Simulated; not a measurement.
**Al2O3: densities and their differences**

For Al2O3 at its listed geometry, this session asks how the density differs from that of free atoms, which states sit where, where a hole goes, where an added electron goes, how the density follows a moved atom, how compression changes the bonding charge and how the functional moves the density.

Computed with an electronic-structure code (DFT LDA, scalar-relativistic, plane waves, PAW, unless a step's input says otherwise).

## (1) Starting point

Symmetry: Pnnm, No. 58, orthorhombic system. The conventional cell has a = 4.614 Å, b = 9.563 Å, c = 3.120 Å, α = 90.00°, β = 90.00°, γ = 90.00°. Around Al (site symmetry m) lie 4 O at 1.68 to 1.82 Å. O (site symmetry m) is surrounded by 3 Al at 1.82 Å. O (site symmetry 2/m) is surrounded by 2 Al at 1.68 Å.

As a file:

```xyz
10
Lattice="4.6138 0.0000 0.0000 0.0000 9.5633 0.0000 0.0000 0.0000 3.1199" Properties=species:S:1:pos:R:3 pbc="T T T"
Al    2.3854    3.1040    1.5599
Al    2.2283    6.4593    1.5599
Al    0.0785    1.6777    0.0000
Al    4.5352    7.8856    0.0000
O     4.0434    2.3617    1.5599
O     0.0000    0.0000    0.0000
O     2.8773    7.1433    0.0000
O     1.7365    2.4200    0.0000
O     0.5704    7.2016    1.5599
O     2.3069    4.7816    1.5599
```

The structure comes from the Materials Project (structure only).

## (2) Ground state at the listed geometry

Contents of input.yaml:

```yaml
crystal:
  lattice:
    - [4.613777, 0.0, 0.0]
    - [0.0, 9.563279, 0.0]
    - [0.0, 0.0, 3.119862]
  atoms:
    - { symbol: Al, position: [0.517025, 0.324573, 0.5] }
    - { symbol: Al, position: [0.482975, 0.675427, 0.5] }
    - { symbol: Al, position: [0.017025, 0.175427, 0.0] }
    - { symbol: Al, position: [0.982975, 0.824573, 0.0] }
    - { symbol: O, position: [0.876365, 0.24695, 0.5] }
    - { symbol: O, position: [0.0, 0.0, 0.0] }
    - { symbol: O, position: [0.623635, 0.74695, 0.0] }
    - { symbol: O, position: [0.376365, 0.25305, 0.0] }
    - { symbol: O, position: [0.123635, 0.75305, 0.5] }
    - { symbol: O, position: [0.5, 0.5, 0.5] }
basis:
  ecutwfc: 500
  fft_grid_basis: typed
kpoints:
  mp_grid: { grid: [6, 4, 8] }
hamiltonian:
  xc: lda
scf:
  occupations: { method: gaussian, width: 0.05 }
output:
  forces: true
  stress: true
  eigenvalues: true
  bader: true
  write_density: true
  volumetric_format: npy
  elf: true
```

Command:

```console
$ dft run input.yaml --threads 2 --pin off --max-ram 4096MiB --backend cpu --events-out ev --progress --plain --runs-dir out
```

The program printed (excerpt; [...] marks lines left out):

```text
Warning: RAYON_NUM_THREADS=2 ignored (pool sized by the plan → 2); use --threads N
[...]
Pseudopotentials: kind: paw
Pseudopotential: Al, paw, valence charge 3, recommended cutoff 420 eV (normal), Al.paw
Pseudopotential: O, paw, valence charge 6, recommended cutoff 420 eV (normal), O.paw
Functional definition: SPW92
[...]
Crystal: 10 atoms, lattice volume = 137.657 Å³
Basis set: ecut = 500 eV, 3509 PW (Γ)
Bands: 34, of which v1, the nominal top of the filled ones, is band 24 counted from 1 (23 counted from 0)
Symmetry: 8 space group operations
Space group: Pnnm (ITA 58), of the structure as read, at distance tolerance 5.2e-5 Å
k-points: 60 of 192
[...]
  atom   7  O      0.20054128    -0.02522596     0.00000000
  atom   8  O     -0.20054128     0.02522596     0.00000000
[...]
--- Stress (GPa, compression-positive) ---
       -4.447355       0.000000       0.000000
        0.000000      -5.210271       0.000000
        0.000000       0.000000      -9.805074
  P = ⅓ Tr σ = -6.4876 GPa (-64.876 kbar)
--- Band table (eV; the first three rows and the last of 60) ---
[...]
--- Bader charges: 10 sites ---
  site symbol  charge [e]  shift [e]
     0     Al      2.5063     0.0023
     1     Al      2.5063     0.0023
     2     Al      2.5063     0.0023
     3     Al      2.5063     0.0023
     4      O     -1.6861     0.0011
     5      O     -1.6404     0.0024
     6      O     -1.6861     0.0011
     7      O     -1.6861     0.0011
     8      O     -1.6861     0.0011
     9      O     -1.6404     0.0024
  estimated error of the sums over rays = 4.9e-4 e
```

Run time: 45 s. Hardware: 2 threads of Intel Xeon 6975P-C (Granite Rapids), shared host; peak memory 0.61 GiB.

## (3) The fields of the base run

Density in a lattice plane of the grid's cell (edges 4.61 and 9.56 Å, at 0.000 of the third edge), which holds Al and O.

Ten even steps from '0' (0.00 e/Å³) to '9' (7.69 e/Å³):
```
420000000002
000000000000
000000000000
000000133100
000000298300
000000144100
000000000000
000000000000
000000000000
000000000000
000000000000
000000000000
000000000000
000144100000
000389200000
000133100000
000000000000
000000000000
420000000002
961000000016
```
Columns run along the first of these edges and rows up along the second, over one cell in 12 and 20 even steps from the bottom left corner. Atoms in the plane (fractional): Al at (0.02, 0.18), Al at (0.98, 0.82), O at (0.00, 0.00), O at (0.62, 0.75), O at (0.38, 0.25).

ELF in the same plane.

Ten even steps from '0' (0.00) to '9' (0.84):
```
998510000489
785200111147
000002687510
000005999960
001017944991
000015999961
000002577630
000000001000
000000000000
000000000000
000000000000
000010000000
003677520000
016999951000
019944971010
006999950000
001578620000
774111100258
998400001589
289620002698
```
Columns run along the first of these edges and rows up along the second, over one cell in 12 and 20 even steps from the bottom left corner. Atoms in the plane (fractional): Al at (0.02, 0.18), Al at (0.98, 0.82), O at (0.00, 0.00), O at (0.62, 0.75), O at (0.38, 0.25).

Both are smooth fields of the valence electrons: close to the nuclei they are not physical.

The highest ELF values outside the cores: 0.86 in the shell around O, 0.6 Å from O.

The reference for the deformation density is the superposition of neutral spherical atoms (taken from a run stopped after its first cycle, not shown).

Deformation density: the crystal less neutral atoms. These are valence pseudo-densities (PAW): inside the atomic spheres they are not the true ones.

Deformation density in a lattice plane of the grid's cell (edges 4.61 and 9.56 Å, at 0.000 of the third edge), which holds Al and O.

Ten even steps from ' ' (-105.88 × 10⁻³ e/Å³) to '@' (278.76 × 10⁻³ e/Å³):
```
@@%%==::::::::::::::==%%
**==::..::::::::::..::==
..      ..::::----::..  
..      ..::==######--..
      ....--++++==@@++..
    ......::++**##++--..
............::----::::..
::::::..........::::::::
::::::::::::::::::::::::
::::::::::::::::::::::::
::::::::::::::::::::::::
::::::::::..........::::
....::::----::..........
  ..--++##**++::......  
  ..++@@==++++--....    
....--######==::..      
..  ..::----::::..      
**==::..::::::::::..::==
@@%%==::::::::::::::==%%
::**==--::::::::::--==**
```
Columns run along the first of these edges and rows up along the second, over one cell in 12 and 20 even steps from the bottom left corner. Atoms in the plane (fractional): Al at (0.02, 0.18), Al at (0.98, 0.82), O at (0.00, 0.00), O at (0.62, 0.75), O at (0.38, 0.25).

**Describe the bonding charge.**

- Al–O (1.68 Å): Δρ is +0.24 e/Å³ at the midpoint.
- Al–O (1.82 Å): Δρ is +0.17 e/Å³ at the midpoint.
- The rearranged charge, half the integral of |Δρ|, is about 0.31 e an atom.
- Bader charges: Al +2.51 and O −1.67 e.

## (4) Densities by energy window

The windows are set from the levels of the base run, in eV from its Fermi level.

Edit input.yaml of step 2 so:

```diff
@@ -25,9 +25,28 @@
   occupations: { method: gaussian, width: 0.05 }
+  n_extra_bands: 10
 output:
   forces: true
-  stress: true
+  stress: false
   eigenvalues: true
-  bader: true
-  write_density: true
+  bader: false
+  write_density: false
   volumetric_format: npy
-  elf: true
+  band_densities:
+    - { e_range: [-2.28, -1.67] }
+    - { e_range: [1.67, 2.28] }
+    - { e_range: [-8.56, -6.25] }
+    - { e_range: [-6.25, -3.97] }
+    - { e_range: [-8.57, -1.65] }
+    - { e_range: [-17.72, -17.42] }
+    - { e_range: [-20.35, -18.88] }
+  dos:
+    e_range: [-30, 8]
+    de: 0.02
+    method: { smearing: { sigma: 0.03, scheme: gaussian } }
+    projected: { site_lists: { Al: [Al], O: [O] } }
+checkpoint:
+  read: start.run
+  write: ck
+  compress: false
+  write_wavefunctions: false
+  write_every: 100000
```

Command:

```console
$ dft run input.yaml --threads 2 --pin off --max-ram 4096MiB --backend cpu --events-out ev --progress --plain --runs-dir out
```

The program printed:

```text
Warning: RAYON_NUM_THREADS=2 ignored (pool sized by the plan → 2); use --threads N
scf.n_extra_bands = 10 over 24 filled bands (N_el = 48.0): the run solves 34 bands
Engine: dft, x86_64-unknown-linux-gnu
[... 4 set-up lines as earlier in the session ...]
  exchange = slater_x
  correlation = pw_c
Crystal: 10 atoms, lattice volume = 137.657 Å³
Basis set: ecut = 500 eV, 3509 PW (Γ)
Bands: 34, of which v1, the nominal top of the filled ones, is band 24 counted from 1 (23 counted from 0)
[... 2 set-up lines as earlier in the session ...]
k-points: 60 of 192
Non-local potential: Al, projectors of the file, l = 0: 2, l = 1: 2, l = 2: 1
Non-local potential: O, projectors of the file, l = 0: 2, l = 1: 2, l = 2: 1
PAW form: soft (Blöchl's): semilocal exchange-correlation on the pseudo side does not see the compensation charge
PAW frozen core: Al, regenerated for the run's functional, and the local potential with it (the file was generated under x = pbe(κ = 0.804, μ = 0.2195149727645171), c = pbe(β = 0.06672455060314922))
PAW frozen core: O, regenerated for the run's functional, and the local potential with it (the file was generated under x = pbe(κ = 0.804, μ = 0.2195149727645171), c = pbe(β = 0.06672455060314922))
PAW one-centre angular grid: Al, 110 points (default); XC on 64 Gauss nodes
PAW one-centre angular grid: O, 110 points (default); XC on 64 Gauss nodes
Initial density: read from a saved state, or passed on in memory by an earlier SCF of this step, an earlier step, the calling program or the single point that the run made first
Stability of the state it starts from, as read at its close in the unpolarized treatment: not read negative (Ritz values of 1 − χ₀K, real part plus size of imaginary part, from 1.0 to 1.1, by its mixing steps under the symmetry group of the SCF that read it)
Initial wavefunctions: pseudopotential atomic-orbital guess
Functional: x = slater, c = lda
iter 1 solved again at ethr=2.29e-7 eV; its pass at ethr=3.10e-3 eV (dr2=1.10e-4 eV) is discarded
SCF iter   1: F=—  HF=-5397.509057 eV  |F-HF|=—  |Δ(HF+E_count)|=         —  Δρ=1.02e-6  dr2=1.42e-9  ethr=2.29e-7  ⟨swp⟩=3.0  Hψ=16107  notcnv=0
eigensolver tolerance schedule: the retry pair's looser diagonalisation over-reported the residual by 77568.76 of it (diagonalisation noise at an unbounded share of the residual, at the tolerance the schedule requests for it); recorded, not acted on — ethr = c·dr2/N_el stays at c = 1.0e-1
preconditioner: auto → Resta (q_TF=auto, 2.289 Å⁻¹)  ε∞=3.2  [insulator: Δε(μ)=3.363 eV  Ē_g=14.853 eV  σ=0.050 eV  W_gap=1.00  n_scr=22 (ndim 8)  ℏωp=21.9 eV  f_vac=0.142  D(μ)=0.00/eV (n_scr^D=0)  ε∞_Penn≈3.2]
SCF iter   2: F=—  HF=-5397.509056 eV  |F-HF|=—  |Δ(HF+E_count)|=   3.32e-7  Δρ=7.42e-7  dr2=7.70e-10  ethr=2.95e-12  ⟨swp⟩=9.0  Hψ=8959  notcnv=0
SCF iter   3: F=-5397.509056 eV  HF=-5397.509056 eV  |F-HF|=1.82e-12  |Δ(HF+E_count)|=  2.95e-10  Δρ=4.47e-7  dr2=2.84e-10  ethr=1.60e-12  ⟨swp⟩=1.0  Hψ=5409  notcnv=0
SCF 1 converged in 3 iterations: F = -5397.509056 eV  dr2 = 2.84e-10
SCF converged after 3 iterations
Free energy (F): -5397.509056 eV
Harris-Foulkes:  -5397.509056 eV  (|F-HF|=1.82e-12)
Internal energy: -5397.509056 eV  (E = F + TS)
E sigma→0 (E₀):  -5397.509056 eV
Fermi energy:    4.151975 eV
--- Per-component energies (eV) ---
  E_band       = -203.040178
  E_kinetic    = 1155.847308
  E_local      = -3049.622661  (includes V_loc(G=0)·N_el)
  E_nonlocal   = 342.671458
  E_hartree    = 1134.824432
  E_xc         = -594.442429
  E_vxc        = -679.218565  (∫ρ·V_xc dr)
  E_paw        = -2661.199838  (= ΣΔE_a)
  E_vpaw       = -242.373616  (= ΣTr[D̂ρ^β])
  E_aug_tail   = 0.006234  (compensation charges beyond the density's cutoff)
  E_ewald      = -1726.397955
  E_core_change = 0.804395  (= ΣΔE_core)
  E_smearing   = -0.000000  (= −TS)
  E_closure    = -0.000000  (closes the sum)
  Σ components = -5397.509056   (vs F -5397.509056, Δ=0.00e0)
--- Forces (eV/Å), atoms counted from 1 ---
  atom   1  Al     0.07763067     0.02425529     0.00000000
  atom   2  Al    -0.07763067    -0.02425529     0.00000000
  atom   3  Al     0.07763067    -0.02425529     0.00000000
  atom   4  Al    -0.07763067     0.02425529     0.00000000
  atom   5  O     -0.20053992    -0.02522607     0.00000000
  atom   6  O     -0.00000000     0.00000000     0.00000000
  atom   7  O      0.20053992    -0.02522607     0.00000000
  atom   8  O     -0.20053992     0.02522607     0.00000000
  atom   9  O      0.20053992     0.02522607     0.00000000
  atom  10  O      0.00000000     0.00000000     0.00000000
  max |Σ_I F_I| component: 5.55e-17 eV/Å
--- Band table (eV; the first three rows and the last of 60) ---
  k-point 0: bands = ["-16.1681", "-16.0899", "-14.7924", "-14.7627", "-13.5394", "-13.4171", "-4.2830", "-3.7728", "-2.2000", "-1.8073", "-1.7685", "-1.7371", "-1.1942", "-0.7719", "-0.7619", "-0.5101", "-0.4952", "0.2658", "0.8661", "1.1908", "1.4160", "1.9615", "2.4072", "2.4705", "5.8333", "7.4010", "8.3794", "9.1489", "9.3147", "10.2906", "10.7574", "11.6982", "12.7756", "12.9378"]
  k-point 1: bands = ["-16.0767", "-16.0028", "-14.7847", "-14.7623", "-13.5145", "-13.3939", "-4.1466", "-3.6476", "-2.2961", "-2.0636", "-1.8783", "-1.8384", "-1.1273", "-0.9454", "-0.9393", "-0.8274", "-0.6422", "0.2759", "0.8206", "1.0812", "1.4727", "1.9298", "2.1301", "2.2536", "6.3870", "7.8274", "8.7345", "9.6229", "9.6433", "10.5769", "11.1262", "11.6630", "12.6735", "13.0812"]
  k-point 2: bands = ["-15.8246", "-15.7636", "-14.7938", "-14.7861", "-13.4490", "-13.3409", "-3.7793", "-3.2946", "-2.8144", "-2.6642", "-2.3619", "-1.8138", "-1.5887", "-1.1348", "-1.1110", "-0.9536", "-0.8999", "0.2498", "0.6811", "0.7219", "1.5937", "1.6973", "1.8086", "1.8453", "7.5957", "8.7192", "9.3254", "10.4863", "10.5737", "11.1848", "11.7041", "12.1646", "12.5144", "13.0546"]
  k-point 59: bands = ["-15.1036", "-15.1036", "-15.0941", "-15.0941", "-13.3126", "-13.3126", "-4.3757", "-4.3757", "-4.0927", "-4.0927", "-1.3180", "-1.3180", "-1.2391", "-1.2391", "-0.9944", "-0.9944", "0.2097", "0.2097", "0.5140", "0.5140", "1.4198", "1.4198", "1.7443", "1.7443", "9.3529", "9.3529", "10.3451", "10.3451", "10.5865", "10.5865", "10.7627", "10.7627", "12.7095", "12.7095"]
--- Band densities, each state counted as filled ---
  window                                       electrons  max residual (eV)  cut levels
  e_range: [-2.28, -1.67]                       2.510417             7.2e-7           0
  e_range: [1.67, 2.28]                         0.114583             1.2e-4           0
  e_range: [-8.56, -6.25]                       8.718750             4.1e-7           0
  e_range: [-6.25, -3.97]                      15.208333             8.2e-7           0
  e_range: [-8.57, -1.65]                      36.000000             1.0e-6           0
  e_range: [-17.72, -17.42]                     4.000000             1.6e-6           0
  e_range: [-20.35, -18.88]                     8.000000             1.4e-6           0
```

Run time: 5.1 s. Hardware: 2 threads of Intel Xeon 6975P-C (Granite Rapids), shared host; peak memory 0.6 GiB.

```csv
window (eV from the valence-band maximum),what it holds,electrons a cell,main Löwdin character
−18.7 to −17.2 eV,a separate group of bands (semicore or deep states),8.00,O 2s (75 %) and Al 3p (15 %)
−16.04 to −15.74 eV,a separate group of bands (semicore or deep states),4.00,O 2s (80 %) and Al 3p (15 %)
−6.9 to 0.0 eV,the whole upper valence band,36.00,O 2p (90 %)
−6.9 to −4.6 eV,the lower third of the upper valence band,8.72,"O 2p (75 %), Al 3s (10 %) and Al 3p (10 %)"
−4.6 to −2.3 eV,the middle third of the upper valence band,15.21,O 2p (90 %) and Al 3p (10 %)
−0.6 to 0.0 eV,the top of the valence band,2.51,O 2p (over 95 %)
+3.3 to +4.0 eV,the bottom of the conduction band,0.11,"Al 3s (55 %), O 2s (30 %) and Al 3p (15 %)"
```

Density of the top of the valence band, scaled to one electron a cell, in a lattice plane of the grid's cell (edges 4.61 and 9.56 Å, at 0.000 of the third edge), which holds Al and O.

Values in 10⁻³ per Å³, 12 rows by 6 columns:
```
  0.54   6.27   0.73   0.15   0.27   5.33
  0.10   0.55   0.21   2.35   4.98   0.31
  0.20   0.04   0.08   2.55  16.33   0.28
  0.11   0.15   0.07   1.21   7.15   0.55
  0.03   0.12   0.62   1.75  -0.05  -0.03
 -0.03   0.33   2.31   2.99   2.31   0.33
  0.03  -0.03  -0.05   1.75   0.62   0.12
  0.11   0.55   7.15   1.21   0.07   0.15
  0.20   0.28  16.33   2.55   0.08   0.04
  0.10   0.31   4.98   2.35   0.21   0.55
  0.54   5.33   0.27   0.15   0.73   6.27
434.81  34.24   1.47   0.22   1.47  34.24
```
Columns run along the first of these edges and rows up along the second, over one cell in 6 and 12 even steps from the bottom left corner. Atoms in the plane (fractional): Al at (0.02, 0.18), Al at (0.98, 0.82), O at (0.00, 0.00), O at (0.62, 0.75), O at (0.38, 0.25).

Löwdin projections on the PAW files' atomic orbitals give O 2p (over 95 %). In space (atomic cells sized by Bader volumes) the density divides as O over 95 % and Al little. It nearly vanishes midway along Al–O contacts. The states are tightly held on the atoms.

[end of part 1 of 3]
